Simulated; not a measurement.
# CO on Cu (Copper) (110), part 2 of 4

Aim: for Cu (Copper), prepare the clean (110) slab, then compare the adsorption sites of CO.

DFT PBE+D3(BJ), scalar-relativistic, plane waves, PAW. Earlier steps stand in the parts before.

### 4 CO at the top (Cu) site

input.yaml

```yaml
crystal:
  lattice:
    - [5.0393684011, 0.0, 0.0]
    - [0.0, 3.5633715693, 0.0]
    - [0.0, 0.0, 26.4492105014]
  atoms:
    - { symbol: Cu, position: [0.25, 0.5, 0.3213706511] }
    - { symbol: Cu, position: [0.75, 0.5, 0.3213706511] }
    - { symbol: Cu, position: [0.5, 0.0, 0.3690031542] }
    - { symbol: Cu, position: [0.0, 0.0, 0.3690031542] }
    - { symbol: Cu, position: [0.75, 0.5, 0.4166356572] }
    - { symbol: Cu, position: [0.25, 0.5, 0.4166356572] }
    - { symbol: Cu, position: [0.0, 0.0, 0.4642654849] }
    - { symbol: Cu, position: [0.5, 0.0, 0.4642654849] }
    - { symbol: Cu, position: [0.25, 0.5, 0.5140753009] }
    - { symbol: Cu, position: [0.75, 0.5, 0.5140753009] }
    - { symbol: Cu, position: [0.5, 0.0, 0.5583676993] }
    - { symbol: Cu, position: [0.0, 0.0, 0.5583676993] }
    - { symbol: C, position: [0.5, 0.0, 0.6392774867] }
    - { symbol: O, position: [0.5, 0.0, 0.6827570454] }
basis:
  ecutwfc: 420
kpoints:
  mp_grid: { grid: [6, 8, 1] }
hamiltonian:
  xc: pbe
  dispersion: d3bj
scf:
  occupations: { method: gaussian, width: 0.1 }
output:
  forces: true
  eigenvalues: true
  write_density: true
  write_potential: true
  elf: true
  volumetric_format: npy
relax:
  adjacent_minimum: "off"
  f_tol: 0.03
  max_steps: 70
  constraints: [{ sites: [0, 1, 2, 3, 4, 5] }]
efield:
  axis: 3
  dipole_correction: true
```

Started as:

```sh
> dft run input.yaml --threads 4 --pin off --max-ram 10240MiB --backend cpu --events-out ev --progress --plain --runs-dir out
```

Standard output:

```text
Warning: RAYON_NUM_THREADS=4 ignored (pool sized by the plan → 4); use --threads N
Engine: dft, x86_64-unknown-linux-gnu
Pseudopotentials: kind: paw
Pseudopotential: Cu, paw, valence charge 19, recommended cutoff 420 eV (normal), Cu.paw
Pseudopotential: C, paw, valence charge 4, recommended cutoff 420 eV (normal), C.paw
Pseudopotential: O, paw, valence charge 6, recommended cutoff 420 eV (normal), O.paw
Functional definition: PBE
  parameter kappa = 0.804
  parameter beta = 0.06672455060314922
  exchange = pbe_x(kappa = kappa, mu = beta*pi^2/3)
  correlation = pbe_c(beta = beta)
Crystal: 14 atoms, lattice volume = 474.952 Å³
Basis set: ecut = 420 eV, 9263 PW (Γ), exchange–correlation on 72×48×360 points (8 copies of the dense FFT grid, shifted against one another)
Bands: 143, of which v1, the nominal top of the filled ones, is band 119 counted from 1 (118 counted from 0)
Symmetry: 4 space group operations
Space group: Pmm2 (ITA 25), of the structure as read, at distance tolerance 7.8e-5 Å
k-points: 20 of 48
Non-local potential: Cu, projectors of the file, l = 0: 3, l = 1: 2, l = 2: 3, l = 3: 1
Non-local potential: C, projectors of the file, l = 0: 2, l = 1: 2, l = 2: 1
Non-local potential: O, projectors of the file, l = 0: 2, l = 1: 2, l = 2: 1
PAW form: soft (Blöchl's): semilocal exchange-correlation on the pseudo side does not see the compensation charge
PAW one-centre angular grid: Cu, 590 points (default); XC on 64 Gauss nodes
PAW one-centre angular grid: C, 110 points (default); XC on 64 Gauss nodes
PAW one-centre angular grid: O, 110 points (default); XC on 64 Gauss nodes
Initial density: superposition of atomic densities (neutral atoms: chi_scale 0, normalization atom), corrected by the library's trained network
Initial wavefunctions: pseudopotential atomic-orbital guess
Functional: x = pbe(κ = 0.804, μ = 0.2195149727645171), c = pbe(β = 0.06672455060314922)
SCF iter   1: F=—  HF=-80320.967730 eV  |F-HF|=—  |Δ(HF+E_count)|=         —  Δρ=3.59e-3  dr2=2.42e-1  ethr=1.77e-3  p=-0.095 e·Å  D=-3.62e-2 V/Å  ΔV_dip=0.96 eV  dr2_dipole=1.23e-1  V_vac-E_F(+/−)=5.09/4.13 eV  ⟨swp⟩=7.4  Hψ=12006  notcnv=0  defer=143
efield: sawtooth ramp at fractional position 0.9521 (placed from the atoms, in the widest stretch of the axis that holds none; the zero of the levels goes with the place), width 0.1000; the density the first Hamiltonian is built on has a dipole p = -0.095 e·Å; the dipole correction subtracts the counter field D = -3.62e-2 V/Å, which shifts the + side's vacuum level by +0.96 eV against the − side's; the planar-averaged density in the ramp window peaks in size at 1.8e-5 e/Å³
preconditioner: auto → LDOS  [metal: Δε(μ)=0.006 eV  Ē_g=8.290 eV  σ=0.100 eV  W_gap=0.03  n_scr=120 (ndim 8)  ℏωp=20.3 eV  f_vac=0.618  D(μ)=6.70/eV (n_scr^D=30)  β→1.0]
SCF iter   2: F=—  HF=-80320.973622 eV  |F-HF|=—  |Δ(HF+E_count)|=   5.89e-3  Δρ=3.98e-3  dr2=5.23e-2  ethr=1.02e-4  p=-0.008 e·Å  D=-3.23e-3 V/Å  ΔV_dip=0.09 eV  dr2_dipole=5.70e-4  V_vac-E_F(+/−)=4.24/4.15 eV  ⟨swp⟩=2.0  Hψ=4857  notcnv=0  defer=299
SCF iter   3: F=—  HF=-80320.984093 eV  |F-HF|=—  |Δ(HF+E_count)|=   1.05e-2  Δρ=5.36e-3  dr2=8.34e-2  ethr=2.20e-5  p=-0.014 e·Å  D=-5.16e-3 V/Å  ΔV_dip=0.14 eV  dr2_dipole=3.89e-3  V_vac-E_F(+/−)=4.33/4.19 eV  ⟨swp⟩=2.0  Hψ=5061  notcnv=0  defer=299
SCF iter   4: F=—  HF=-80320.966092 eV  |F-HF|=—  |Δ(HF+E_count)|=   1.80e-2  Δρ=8.71e-4  dr2=4.41e-3  ethr=2.20e-5  p=-0.010 e·Å  D=-3.73e-3 V/Å  ΔV_dip=0.10 eV  dr2_dipole=3.20e-4  V_vac-E_F(+/−)=4.27/4.17 eV  ⟨swp⟩=2.0  Hψ=4177  notcnv=0  defer=299
SCF iter   5: F=—  HF=-80320.965778 eV  |F-HF|=—  |Δ(HF+E_count)|=   3.14e-4  Δρ=4.30e-4  dr2=9.11e-4  ethr=1.85e-6  p=-0.008 e·Å  D=-2.86e-3 V/Å  ΔV_dip=0.08 eV  dr2_dipole=1.71e-6  V_vac-E_F(+/−)=4.26/4.19 eV  ⟨swp⟩=2.0  Hψ=4538  notcnv=0  defer=273
SCF iter   6: F=—  HF=-80320.965771 eV  |F-HF|=—  |Δ(HF+E_count)|=   6.62e-6  Δρ=1.52e-4  dr2=2.40e-4  ethr=3.83e-7  p=-0.008 e·Å  D=-2.89e-3 V/Å  ΔV_dip=0.08 eV  dr2_dipole=3.48e-7  V_vac-E_F(+/−)=4.27/4.19 eV  ⟨swp⟩=2.0  Hψ=3808  notcnv=0  defer=273
SCF iter   7: F=—  HF=-80320.965812 eV  |F-HF|=—  |Δ(HF+E_count)|=   4.02e-5  Δρ=1.04e-4  dr2=6.00e-5  ethr=1.01e-7  p=-0.008 e·Å  D=-3.00e-3 V/Å  ΔV_dip=0.08 eV  dr2_dipole=1.30e-6  V_vac-E_F(+/−)=4.28/4.20 eV  ⟨swp⟩=2.0  Hψ=3849  notcnv=0  defer=273
SCF iter   8: F=-80320.965812 eV  HF=-80320.965818 eV  |F-HF|=5.35e-6  |Δ(HF+E_count)|=   6.08e-6  Δρ=5.06e-5  dr2=1.45e-5  ethr=9.45e-9  p=-0.008 e·Å  D=-3.03e-3 V/Å  ΔV_dip=0.08 eV  dr2_dipole=1.19e-8  V_vac-E_F(+/−)=4.28/4.20 eV  ⟨swp⟩=24.2  Hψ=32800  notcnv=0
SCF 1 converged in 8 iterations: F = -80320.965812 eV  dr2 = 1.45e-5
relax step   1: F+E_penalty+E_count = -80320.96581231 eV  Δ(F+E_penalty+E_count) = +0.000e0 eV  max|allowed force component| = 1.548e0 eV/Å  Δτ_max = 0.0000 Å  (8 SCF iters, dr2 threshold 2.25e-5 eV, accepted)
[... 13 lines left out ...]
relax step   2: F+E_penalty+E_count = -80321.16526837 eV  Δ(F+E_penalty+E_count) = -1.995e-1 eV  max|allowed force component| = 1.538e0 eV/Å  Δτ_max = 0.1373 Å  (7 SCF iters, dr2 threshold 1.00e-4 eV, accepted)
[... 11 lines left out ...]
relax step   3: F+E_penalty+E_count = -80321.18446826 eV  Δ(F+E_penalty+E_count) = -1.920e-2 eV  max|allowed force component| = 3.113e0 eV/Å  Δτ_max = 0.1948 Å  (8 SCF iters, dr2 threshold 1.00e-4 eV, accepted)
[... 10 lines left out ...]
relax step   4: F+E_penalty+E_count = -80321.34090829 eV  Δ(F+E_penalty+E_count) = -1.564e-1 eV  max|allowed force component| = 1.662e-1 eV/Å  Δτ_max = 0.1037 Å  (6 SCF iters, dr2 threshold 1.00e-4 eV, accepted)
[... 14 lines left out ...]
relax step   5: F+E_penalty+E_count = -80321.34223766 eV  Δ(F+E_penalty+E_count) = -1.329e-3 eV  max|allowed force component| = 3.066e-2 eV/Å  Δτ_max = 0.0120 Å  (9 SCF iters, dr2 threshold 1.73e-6 eV, accepted)
[... 9 lines left out ...]
relax step   6: F+E_penalty+E_count = -80321.34228851 eV  Δ(F+E_penalty+E_count) = -5.085e-5 eV  max|allowed force component| = 1.148e-3 eV/Å  Δτ_max = 0.0030 Å  (6 SCF iters, accepted)
WARN: The output density's exchange-correlation potential varies sharply where the density is thin. Do not read a vacuum level from v_tot or v_xc, or from such a field of the output density. On a cell that repeats whose density bears no net charge and no dipole along the vacuum's axis use v_es (v_loc + v_h of the components); under efield.dipole_correction with no amplitude use v_es + v_field, which holds any external_charges[].barrier, or the levels of the report's work_function block, which leave it out; under a non-zero efield.amplitude the vacuum is tilted and has no level; on a cell that repeats and bears such a dipole with no correction it is tilted too, and efield.dipole_correction with no amplitude gives each side of its ramp a level where efield: is served; in a cell that repeats whose density bears a net charge (total_charge, or a fill off its count) it is curved and has none; of a slab under crystal.periodic whose density bears no net charge use v_es, which has a level on each side, short of where the two are joined; of another it falls or rises all the way out and has none; of a slab beside external_charges read slab_vacuum_level instead, which it has where they leave it neutral. The grid or the basis barely resolves most such structure, and the values can differ between equally converged runs; as a rule a tighter scf.convergence.dr2_threshold does not remove it. Where the density itself ripples (under the LDA too) a higher basis.ecutwfc lessens it. The files hold the spikes' plane waves up to the density's cutoff. Files: v_tot_of_output_density and the like, and their columns of v_z.tsv (output.write_potential); v_xc_of_output_density and the like, and their columns of v_comp_z.tsv (output.write_potential_components). Measured: with its Gaussian average of σ = 0.25 Å subtracted twice, the exchange-correlation potential is over 0.1 eV at 329 of the grid points where the equally averaged density (valence and model cores) is under 1e-3 e/Å³, and 0.885 eV at the most among them, at an averaged density of 9.6e-4 e/Å³. The input density's (outcome.potential() and, of a run that writes arrays, v_tot and v_xc) is over 0.1 eV, so measured, at 445 points of its own thin density, 0.883 eV at the most. See output.write_potential in the manual, Limitations
SCF converged after 6 iterations
Free energy (F): -80321.342289 eV
Harris-Foulkes:  -80321.342289 eV  (|F-HF|=1.31e-10)
Internal energy: -80321.322455 eV  (E = F + TS)
E sigma→0 (E₀):  -80321.332372 eV
Entropy (-TS):   -0.019834 eV (-1.417 meV/atom)
Fermi energy:    2.382312 eV
Dipole field:    D = -0.019188 V/Å  (p = -0.050363 e·Å, saw-weighted, corrected)
Work function:   Φ+ = 4.6731 eV   Φ− = 4.1656 eV
Levels:          The Fermi level and band energies are counted from a zero that moves with the ramp; work functions are not
--- Per-component energies (eV) ---
  E_band       = -7675.435130
  E_kinetic    = 3856.679770
  E_local      = -649818.342201  (includes V_loc(G=0)·N_el)
  E_nonlocal   = 4761.399611
  E_hartree    = 320267.978250
  E_xc         = -1189.932134
  E_vxc        = -1531.270774  (∫ρ·V_xc dr)
  E_paw        = -20216.591127  (= ΣΔE_a)
  E_vpaw       = -5473.437397  (= ΣTr[D̂ρ^β])
  E_aug_tail   = 0.005596  (compensation charges beyond the density's cutoff)
  E_efield     = 0.000483  (sawtooth field / dipole correction)
  E_vefield    = -6.390852  (∫n·V_field dr)
  E_ewald      = 262022.914451
  E_disp       = -5.435155  (pairwise vdW)
  E_smearing   = -0.019834  (= −TS)
  E_closure    = -0.000000  (closes the sum)
  Σ components = -80321.342289   (vs F -80321.342289, Δ=0.00e0)
--- Forces (eV/Å), atoms counted from 1 ---
  atom   1  Cu     0.04005741     0.00000000     0.31077205
  atom   2  Cu    -0.04005741     0.00000000     0.31077205
  atom   3  Cu     0.00000000     0.00000000    -0.25419142
  atom   4  Cu     0.00000000     0.00000000    -0.30482671
  atom   5  Cu    -0.01379427     0.00000000    -0.03164067
  atom   6  Cu     0.01379427     0.00000000    -0.03164067
  atom   7  Cu     0.00000000     0.00000000     0.00041251
  atom   8  Cu     0.00000000     0.00000000     0.00013142
  atom   9  Cu    -0.00053244     0.00000000     0.00001388
  atom  10  Cu     0.00053244     0.00000000     0.00001388
  atom  11  Cu     0.00000000     0.00000000     0.00114793
  atom  12  Cu     0.00000000     0.00000000    -0.00023827
  atom  13  C      0.00000000     0.00000000    -0.00080291
  atom  14  O      0.00000000     0.00000000     0.00028942
  max |Σ_I F_I| component: 2.13e-4 eV/Å
--- Band table (eV; the first three rows and the last of 20) ---
  k-point 0: bands = ["-110.9767", "-110.3428", "-110.3367", "-110.2444", "-110.2370", "-110.2327", "-110.2026", "-110.1552", "-110.1497", "-109.8128", "-109.7187", "-109.7131", "-68.5447", "-68.2814", "-68.1811", "-67.7501", "-67.7404", "-67.7263", "-67.7222", "-67.7002", "-67.6541", "-67.6478", "-67.6362", "-67.6324", "-67.6233", "-67.6110", "-67.5995", "-67.5974", "-67.5947", "-67.5820", "-67.5714", "-67.5696", "-67.5640", "-67.5428", "-67.5353", "-67.5334", "-67.5078", "-67.5068", "-67.4940", "-67.2169", "-67.2036", "-67.1916", "-67.1743", "-67.1252", "-67.0788", "-67.0747", "-67.0737", "-67.0676", "-22.2435", "-7.8776", "-6.7712", "-5.5794", "-5.0220", "-4.7806", "-4.7007", "-3.0624", "-2.6747", "-2.5723", "-2.4818", "-2.4328", "-2.3073", "-2.1272", "-2.0894", "-2.0557", "-1.9797", "-1.8204", "-1.7161", "-1.6218", "-1.6010", "-1.4642", "-1.4544", "-1.2825", "-1.2399", "-1.1670", "-1.0863", "-1.0278", "-0.9338", "-0.9220", "-0.8375", "-0.7210", "-0.6940", "-0.6202", "-0.5826", "-0.5598", "-0.3797", "-0.3088", "-0.2355", "-0.1973", "-0.1379", "-0.1199", "-0.0491", "-0.0072", "0.0548", "0.1729", "0.2088", "0.2183", "0.2442", "0.3738", "0.4266", "0.4348", "0.4923", "0.4934", "0.5621", "0.5654", "0.6465", "0.7050", "0.7356", "0.7365", "0.7705", "0.7859", "0.8453", "0.8686", "0.8929", "0.9460", "0.9903", "1.1105", "2.2670", "2.2685", "2.5763", "2.6794", "2.8033", "3.3357", "3.8409", "4.3345", "4.6189", "5.1568", "5.5383", "5.7993", "6.5158", "7.1369", "7.2261", "7.3334", "7.3495", "8.5254", "8.7444", "9.8384", "10.0963", "10.1115", "10.4925", "10.6661", "10.9926", "11.3875", "11.4076"]
[... 3 lines left out ...]
--- Relaxed structure (6 steps of the walk, 6 accepted, 0 SCFs on fresh bases) ---
  F+E_penalty+E_count = -80321.34228851 eV   max|allowed force component| = 1.148e-3 eV/Å
  atoms:
    - { symbol: Cu, position: [0.25, 0.5, 0.3213706511] }
    - { symbol: Cu, position: [0.7500000000000001, 0.5, 0.3213706511] }
    - { symbol: Cu, position: [0.5, 0.0, 0.36900315420000007] }
    - { symbol: Cu, position: [0.0, 0.0, 0.36900315420000007] }
    - { symbol: Cu, position: [0.7500000000000001, 0.5, 0.4166356572] }
    - { symbol: Cu, position: [0.25, 0.5, 0.4166356572] }
    - { symbol: Cu, position: [0.0, 0.0, 0.46375414327338504] }
    - { symbol: Cu, position: [0.5, 0.0, 0.464898360763427] }
    - { symbol: Cu, position: [0.24955359114373138, 0.5, 0.512027657727035] }
    - { symbol: Cu, position: [0.7504464088562688, 0.5, 0.512027657727035] }
    - { symbol: Cu, position: [0.5, 0.0, 0.5588831015438744] }
    - { symbol: Cu, position: [0.0, 0.0, 0.5564422117507996] }
    - { symbol: C, position: [0.5, 0.0, 0.6276848033706693] }
    - { symbol: O, position: [0.5, 0.0, 0.6711421881544131] }
```

Run time: 4.5 min. Hardware: 4 threads of Oxide Virtual Turin-like (Zen 5), shared host; peak memory 2.1 GiB.

The steps of the relaxation:

| step | energy from step 1 (eV/cell) | largest force component (eV/Å) |
| --- | --- | --- |
| 1 | 0.0000 | 1.5482 |
| 2 | -0.1995 | 1.5381 |
| 3 | -0.2187 | 3.1127 |
| 4 | -0.3751 | 0.1662 |
| 5 | -0.3764 | 0.0307 |
| 6 | -0.3765 | 0.0011 |

Step 1 is the start.

From the log: work function 4.67 eV (top face), 4.17 eV (bottom face); dipole along +c -0.050 e·Å per cell.

Plane-averaged electrostatic potential energy of an electron across the slab, counted from the Fermi level:

(z (Å), V (eV)): (2.64, 4.17), (2.94, 4.17), (3.53, 4.17), (3.82, 4.17), (4.41, 4.16), (4.70, 4.16), (5.29, 4.16), (5.58, 4.15), (6.17, 4.10), (6.47, 4.03), (6.76, 3.87), (7.35, 2.85), (7.64, 1.15), (8.23, -8.07), (8.52, -9.91), (9.11, -7.79), (9.40, -8.98), (9.99, -9.93), (10.29, -8.23), (10.87, -10.32), (11.17, -10.29), (11.46, -8.54), (12.05, -9.91), (12.34, -10.56), (12.93, -8.01), (13.22, -9.36), (13.81, -9.92), (14.11, -8.91), (14.69, -10.29), (14.99, -8.67), (15.28, -4.15), (15.87, 1.97), (16.16, 0.75), (16.75, -1.48), (17.05, 0.56), (17.63, 0.00), (17.93, 0.60), (18.51, 4.18), (18.81, 4.52), (19.40, 4.66), (19.69, 4.67), (19.98, 4.67), (20.57, 4.67), (20.87, 4.67), (21.45, 4.67), (21.75, 4.67), (22.33, 4.67), (22.63, 4.67), (23.22, 4.67), (23.51, 4.67)

Density in a lattice plane of the grid's cell (edges 5.04 and 26.45 Å, at 0.000 of the third edge), which holds Cu and C and O.

Values in e/Å³, 12 rows by 6 columns:
```
 0.01  0.00  0.00  0.00  0.00  0.00
 0.00  0.00  0.00  0.00  0.00  0.00
 0.00  0.00  0.00  0.00  0.00  0.00
 0.00  0.01  0.55  7.41  0.55  0.01
 2.32  0.25  0.35  3.69  0.35  0.25
 0.54  0.22  0.23  0.62  0.23  0.22
 0.31  0.19  0.19  0.29  0.19  0.19
 0.52  0.19  0.19  0.52  0.19  0.19
 0.01  0.00  0.00  0.00  0.00  0.00
-0.01  0.00  0.00  0.00  0.00  0.00
 0.01  0.00  0.00  0.00  0.00  0.00
-0.01  0.00  0.00  0.00  0.00  0.00
```
Columns run along the first of these edges and rows up along the second, over one cell in 6 and 12 even steps from the bottom left corner. Atoms in the plane (fractional): Cu at (0.50, 0.37), Cu at (0.00, 0.37), Cu at (0.00, 0.46), Cu at (0.50, 0.46), Cu at (0.50, 0.56), Cu at (0.00, 0.56), C at (0.50, 0.63), O at (0.50, 0.67).

ELF in the same plane.

Values, 12 rows by 6 columns:
```
0.00 0.00 0.00 0.00 0.00 0.00
0.00 0.00 0.00 0.00 0.00 0.00
0.00 0.00 0.01 0.03 0.01 0.00
0.00 0.06 0.69 0.28 0.69 0.06
0.22 0.16 0.20 0.22 0.20 0.16
0.17 0.20 0.22 0.18 0.22 0.20
0.21 0.25 0.25 0.22 0.25 0.25
0.16 0.22 0.22 0.16 0.22 0.22
0.02 0.03 0.03 0.03 0.03 0.03
0.00 0.00 0.00 0.00 0.00 0.00
0.00 0.00 0.00 0.00 0.00 0.00
0.00 0.00 0.00 0.00 0.00 0.00
```
Columns run along the first of these edges and rows up along the second, over one cell in 6 and 12 even steps from the bottom left corner. Atoms in the plane (fractional): Cu at (0.50, 0.37), Cu at (0.00, 0.37), Cu at (0.00, 0.46), Cu at (0.50, 0.46), Cu at (0.50, 0.56), Cu at (0.00, 0.56), C at (0.50, 0.63), O at (0.50, 0.67).

Both are smooth fields of the valence electrons: close to the nuclei they are not physical.

Outside the cores ELF peaks at 0.94 in the shell around C, 0.5 Å from C; 0.91 beside O, off the lines to its neighbours, 0.5 Å from O; 0.84 on the C–O line, 0.5 Å from C.

[end of part 2 of 4]
